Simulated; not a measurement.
# C₄H₄HfO₂: one molecule under many settings

Aim: run C₄H₄HfO₂ under a spread of inputs, and see what each costs and gives.

The runs use an electronic-structure code, Gaussian basis; the settings change from run to run.

## (1) The geometry

The geometry comes from an earlier relaxation with PBE0-D4 in a triple-zeta def2 set; it is a stationary point, not always the lowest conformer. Hf takes a core potential in def2 sets; no spin-orbit term is included.

SMILES `C#[C][Hf]([OH])([OH])[C]#C`, 11 atoms, charge 0, spin multiplicity 1.

Atoms are counted from 1 here; the program's logs count them from 0.

Bond lengths: C1–C2 1.215 Å, C1–H8 1.067 Å, C2–Hf3 2.196 Å, Hf3–O4 1.904 Å, Hf3–O5 1.904 Å, Hf3–C6 2.196 Å, O4–H9 0.952 Å, O5–H10 0.952 Å, C6–C7 1.215 Å, C7–H11 1.067 Å. Angles: C2–C1–H8 179.9°, C1–C2–Hf3 178.2°, C2–Hf3–O4 108.4°, C2–Hf3–O5 108.4°, C2–Hf3–C6 110.1°, O4–Hf3–O5 113.3°, O4–Hf3–C6 108.4°, O5–Hf3–C6 108.4°, Hf3–O4–H9 167.4°, Hf3–O5–H10 167.5°, Hf3–C6–C7 178.2°, C6–C7–H11 179.9°.

## (2) PBE0/ANO-RCC-VTZP

Options: a grid of angular degree 11, D4 dispersion.

File in.yaml:

```yaml
crystal:
  periodic: [false, false, false]
  atoms:
    - {symbol: C, position_ang: [0.823548, -2.723995, 1.271948]}
    - {symbol: C, position_ang: [0.627659, -1.579898, 0.913071]}
    - {symbol: Hf, position_ang: [0.230708, 0.464529, 0.216587]}
    - {symbol: O, position_ang: [-0.543776, 1.447069, 1.651437]}
    - {symbol: O, position_ang: [1.864667, 1.212485, -0.411597]}
    - {symbol: C, position_ang: [-1.199455, 0.429026, -1.449552]}
    - {symbol: C, position_ang: [-1.992102, 0.371640, -2.368544]}
    - {symbol: H, position_ang: [0.994379, -3.729409, 1.585789]}
    - {symbol: H, position_ang: [-0.764268, 2.060935, 2.344472]}
    - {symbol: H, position_ang: [2.646922, 1.728269, -0.578153]}
    - {symbol: H, position_ang: [-2.688292, 0.319349, -3.175468]}
basis:
  gaussian: {orbitals: ANO-RCC-VTZP, final_grid: {core_spheres: 5, valence_spheres: 4, degree: 11}}
hamiltonian: {xc: {name: PBE0}, dispersion: d4}
output: {forces: true}
```

On the command line:

```console
$ dft run in.yaml --threads 4 --pin off --events-out ev --progress --plain --max-ram 11315MiB
```

The log of the run (excerpt; [...] marks lines left out):

```text
Functional definition: PBE0
  name "PBE0"
  cite "Adamo & Barone, J. Chem. Phys. 110, 6158 (1999) doi:10.1063/1.478522"
  cite "Perdew, Burke & Ernzerhof, Phys. Rev. Lett. 77, 3865 (1996) doi:10.1103/PhysRevLett.77.3865"
  parent pbe
[...]
2765 factors; their error is unknown
[...]
mean field -418652.63154202 eV, -15385.2004362235 hartree, gradient 1.5e-5 eV, S^2 0.000000; 0 other end points of the search recorded, 0 dependent functions left out
[...]
reference -418652.63159832 eV, -15385.2004382925 hartree; 58, 58 occupied and 282, 282 virtual orbitals, 2765 factors
Total energy: -418652.83106652 eV, -15385.2077686134 hartree
Relativity: scalar
Atom 0 at     0.823548    -2.723995     1.271948 Å, force    -0.026582    -0.010456    -0.029847 eV/Å
Atom 1 at     0.627659    -1.579898     0.913071 Å, force     0.002136     0.427351    -0.046882 eV/Å
Atom 2 at     0.230708     0.464529     0.216587 Å, force    -0.149358    -0.298306    -0.139889 eV/Å
Atom 3 at    -0.543776     1.447069     1.651437 Å, force     0.196747    -0.082985    -0.222801 eV/Å
Atom 4 at     1.864667     1.212485    -0.411597 Å, force    -0.257542    -0.039737     0.166078 eV/Å
Atom 5 at    -1.199455     0.429026    -1.449552 Å, force     0.274264     0.127888     0.306321 eV/Å
Atom 6 at    -1.992102     0.371640    -2.368544 Å, force     0.001188    -0.040814     0.006126 eV/Å
Atom 7 at     0.994379    -3.729409     1.585789 Å, force     0.002071     0.015661     0.000716 eV/Å
Atom 8 at    -0.764268     2.060935     2.344472 Å, force     0.030707    -0.059029    -0.074340 eV/Å
Atom 9 at     2.646922     1.728269    -0.578153 Å, force    -0.083170    -0.047184     0.024317 eV/Å
Atom 10 at    -2.688292     0.319349    -3.175468 Å, force     0.009539     0.007612     0.010200 eV/Å
Dipole moment:     0.181304     0.364275     0.169835 e Å
```

Wall time 31 s (4 threads of Arm Neoverse V2, shared host); peak memory 2 GiB.

Largest force 0.431 eV/Å, dipole 2.12 D.

## (3) r2SCANh/x2c-TZVPPall

Options: atoms shaken by 0.15 Å.

File in.yaml:

```yaml
crystal:
  periodic: [false, false, false]
  atoms:
    - {symbol: C, position_ang: [0.929801, -2.592419, 1.245269]}
    - {symbol: C, position_ang: [0.591932, -1.423972, 0.861670]}
    - {symbol: Hf, position_ang: [0.374748, 0.373620, 0.209688]}
    - {symbol: O, position_ang: [-0.669516, 1.513930, 1.902393]}
    - {symbol: O, position_ang: [1.871490, 1.135160, -0.221807]}
    - {symbol: C, position_ang: [-1.057065, 0.527714, -1.674548]}
    - {symbol: C, position_ang: [-2.063727, 0.169266, -2.453289]}
    - {symbol: H, position_ang: [0.899449, -3.683239, 1.495985]}
    - {symbol: H, position_ang: [-0.682736, 1.875802, 2.171936]}
    - {symbol: H, position_ang: [2.538942, 2.009549, -0.752138]}
    - {symbol: H, position_ang: [-2.836596, 0.523976, -3.432292]}
basis:
  gaussian: {orbitals: x2c-TZVPPall}
hamiltonian: {xc: {name: r2SCANh}}
output: {forces: true}
```

Same command.

The log of the run (excerpt; [...] marks lines left out):

```text
Functional definition: r2SCANh
  name "r2SCANh"
  cite "Bursch, Neugebauer, Ehlert & Grimme, J. Chem. Phys. 156, 134105 (2022) doi:10.1063/5.0086040"
  cite "Furness, Kaplan, Ning, Perdew & Sun, J. Phys. Chem. Lett. 11, 8208 (2020) doi:10.1021/acs.jpclett.0c02405"
  cite "Furness, Kaplan, Ning, Perdew & Sun, J. Phys. Chem. Lett. 11, 9248 (2020) doi:10.1021/acs.jpclett.0c03077"
  parent r2scan
[...]
2126 factors; their error is unknown
[...]
mean field -418632.77098872 eV, -15384.4705743516 hartree, gradient 3.2e-5 eV, S^2 0.000000; 0 other end points of the search recorded, 0 dependent functions left out
[...]
reference -418632.77101157 eV, -15384.4705751914 hartree; 58, 58 occupied and 281, 281 virtual orbitals, 2126 factors
Total energy: -418632.77101157 eV, -15384.4705751914 hartree
Relativity: scalar
Atom 0 at     0.929801    -2.592419     1.245269 Å, force    -1.963673     2.297157    -1.210443 eV/Å
Atom 1 at     0.591932    -1.423972     0.861670 Å, force     2.663487    -9.345527     3.143204 eV/Å
Atom 2 at     0.374748     0.373620     0.209688 Å, force    -9.761356     5.530585     1.554761 eV/Å
Atom 3 at    -0.669516     1.513930     1.902393 Å, force     8.740074  -196.063872  -147.298817 eV/Å
Atom 4 at     1.871490     1.135160    -0.221807 Å, force     8.730567     6.841031    -4.266578 eV/Å
Atom 5 at    -1.057065     0.527714    -1.674548 Å, force    -3.859951    -2.445621    -2.286929 eV/Å
Atom 6 at    -2.063727     0.169266    -2.453289 Å, force     2.506948     3.785763     0.163794 eV/Å
Atom 7 at     0.899449    -3.683239     1.495985 Å, force     0.392013     1.703543    -0.234895 eV/Å
Atom 8 at    -0.682736     1.875802     2.171936 Å, force    -6.730342   193.853888   144.126924 eV/Å
Atom 9 at     2.538942     2.009549    -0.752138 Å, force    -3.323723    -4.533021     2.754642 eV/Å
Atom 10 at    -2.836596     0.523976    -3.432292 Å, force     2.605955    -1.623925     3.554337 eV/Å
Dipole moment:     0.892833    -0.065129    -0.248626 e Å
```

Run time: 27 s. Hardware: 4 threads of Arm Neoverse V2, shared host; peak memory 1.8 GiB.

Largest force 245.386 eV/Å, dipole 4.46 D.

## (4) wB97M-V/def2-SVPD

File in.yaml:

```yaml
crystal:
  periodic: [false, false, false]
  atoms:
    - {symbol: C, position_ang: [0.823548, -2.723995, 1.271948]}
    - {symbol: C, position_ang: [0.627659, -1.579898, 0.913071]}
    - {symbol: Hf, position_ang: [0.230708, 0.464529, 0.216587]}
    - {symbol: O, position_ang: [-0.543776, 1.447069, 1.651437]}
    - {symbol: O, position_ang: [1.864667, 1.212485, -0.411597]}
    - {symbol: C, position_ang: [-1.199455, 0.429026, -1.449552]}
    - {symbol: C, position_ang: [-1.992102, 0.371640, -2.368544]}
    - {symbol: H, position_ang: [0.994379, -3.729409, 1.585789]}
    - {symbol: H, position_ang: [-0.764268, 2.060935, 2.344472]}
    - {symbol: H, position_ang: [2.646922, 1.728269, -0.578153]}
    - {symbol: H, position_ang: [-2.688292, 0.319349, -3.175468]}
basis:
  gaussian: {orbitals: def2-SVPD}
hamiltonian: {xc: {name: wB97M-V}}
output: {forces: true}
```

The command is unchanged.

The log of the run (excerpt; [...] marks lines left out):

```text
Functional definition: wB97M-V
  name "wB97M-V"
  cite "Mardirossian & Head-Gordon, J. Chem. Phys. 144, 214110 (2016) doi:10.1063/1.4952647"
  cite "Becke, J. Chem. Phys. 107, 8554 (1997) doi:10.1063/1.475007"
  cite "Vydrov & Van Voorhis, J. Chem. Phys. 133, 244103 (2010) doi:10.1063/1.3521275"
  # Of w^i u^j: cxij and so on, Table III.
[...]
  gx(w, u) = 1 - cx + cx01*u + cx10*w
  gss(w, u) = css00 + css04*u^4 + css10*w + css20*w^2 + css43*w^4*u^3
  gos(w, u) = cos00 + cos10*w + (cos20 + cos21*u)*w^2 + (cos60 + cos61*u)*w^6
[...]
      + integral(e_c_pw_mod_opposite_spin*gos(b97_w_opposite, b97_u_opposite)) + vv10(b, c)
1625 factors; their error is unknown
576 factors; integrals over basis functions are off by at most 1.4e-5 eV
[...]
Atom 1 at     0.627659    -1.579898     0.913071 Å, force    -0.091269     0.579058    -0.173024 eV/Å
Atom 2 at     0.230708     0.464529     0.216587 Å, force    -0.171847    -0.343497    -0.160848 eV/Å
Atom 3 at    -0.543776     1.447069     1.651437 Å, force    -0.125047     0.211011     0.275999 eV/Å
Atom 4 at     1.864667     1.212485    -0.411597 Å, force     0.312889     0.167381    -0.099123 eV/Å
Atom 5 at    -1.199455     0.429026    -1.449552 Å, force     0.399204     0.039777     0.462113 eV/Å
Atom 6 at    -1.992102     0.371640    -2.368544 Å, force    -0.349649    -0.028816    -0.404946 eV/Å
Atom 7 at     0.994379    -3.729409     1.585789 Å, force     0.048167    -0.281352     0.088318 eV/Å
Atom 8 at    -0.764268     2.060935     2.344472 Å, force    -0.080738     0.099958     0.147368 eV/Å
Atom 9 at     2.646922     1.728269    -0.578153 Å, force     0.168948     0.076407    -0.065717 eV/Å
Atom 10 at    -2.688292     0.319349    -3.175468 Å, force    -0.194837    -0.014065    -0.225969 eV/Å
Dipole moment:     0.186737     0.375212     0.174935 e Å
```

Wall time 14 s (4 threads of Arm Neoverse V2, shared host); peak memory 0.81 GiB.

Largest force 0.612 eV/Å, dipole 2.18 D.

## (5) revPBE0/def2-TZVPP

Set apart from the defaults: unrestricted orbitals.

Edit in.yaml of step 4 so:

```diff
@@ -15,4 +15,5 @@
 basis:
-  gaussian: {orbitals: def2-SVPD}
-hamiltonian: {xc: {name: wB97M-V}}
+  gaussian: {orbitals: def2-TZVPP}
+magnetization: {spin_polarized: true, initial_magnetization: 0}
+hamiltonian: {xc: {name: revPBE0}}
 output: {forces: true}
```

The command is unchanged.

The log of the run (excerpt; [...] marks lines left out):

```text
Functional definition: revPBE0
  name "revPBE0"
  cite "Zhang & Yang, Phys. Rev. Lett. 80, 890 (1998) doi:10.1103/PhysRevLett.80.890"
  cite "Adamo & Barone, J. Chem. Phys. 110, 6158 (1999) doi:10.1063/1.478522"
  cite "Perdew, Burke & Ernzerhof, Phys. Rev. Lett. 77, 3865 (1996) doi:10.1103/PhysRevLett.77.3865"
[...]
1662 factors; their error is unknown
[...]
mean field -9614.22704861 eV, -353.3163272792 hartree, gradient 2.8e-5 eV, S^2 0.000000; 0 other end points of the search recorded, 0 dependent functions left out
[...]
reference -9614.22709557 eV, -353.3163290048 hartree; 28, 28 occupied and 270, 270 virtual orbitals, 1662 factors
Total energy: -9614.22709557 eV, -353.3163290048 hartree
Atom 0 at     0.823548    -2.723995     1.271948 Å, force     0.044330    -0.224137     0.077246 eV/Å
Atom 1 at     0.627659    -1.579898     0.913071 Å, force    -0.014251     0.082797    -0.026665 eV/Å
Atom 2 at     0.230708     0.464529     0.216587 Å, force     0.033378     0.069400     0.031596 eV/Å
Atom 3 at    -0.543776     1.447069     1.651437 Å, force    -0.058569     0.086550     0.118695 eV/Å
Atom 4 at     1.864667     1.212485    -0.411597 Å, force     0.134493     0.066734    -0.046694 eV/Å
Atom 5 at    -1.199455     0.429026    -1.449552 Å, force     0.057701     0.003565     0.067504 eV/Å
Atom 6 at    -1.992102     0.371640    -2.368544 Å, force    -0.156937    -0.002761    -0.182881 eV/Å
Atom 7 at     0.994379    -3.729409     1.585789 Å, force    -0.002489     0.005872    -0.003493 eV/Å
Atom 8 at    -0.764268     2.060935     2.344472 Å, force     0.030355    -0.048556    -0.064918 eV/Å
Atom 9 at     2.646922     1.728269    -0.578153 Å, force    -0.072603    -0.037709     0.024135 eV/Å
Atom 10 at    -2.688292     0.319349    -3.175468 Å, force     0.004592    -0.001755     0.005476 eV/Å
Dipole moment:     0.194208     0.390260     0.181952 e Å
```

Run time: 11 s. Hardware: 4 threads of Arm Neoverse V2, shared host; peak memory 1.1 GiB.

Largest force 0.241 eV/Å, dipole 2.27 D, ⟨S²⟩ 0.000.

(Continued in part 2 of 2.)
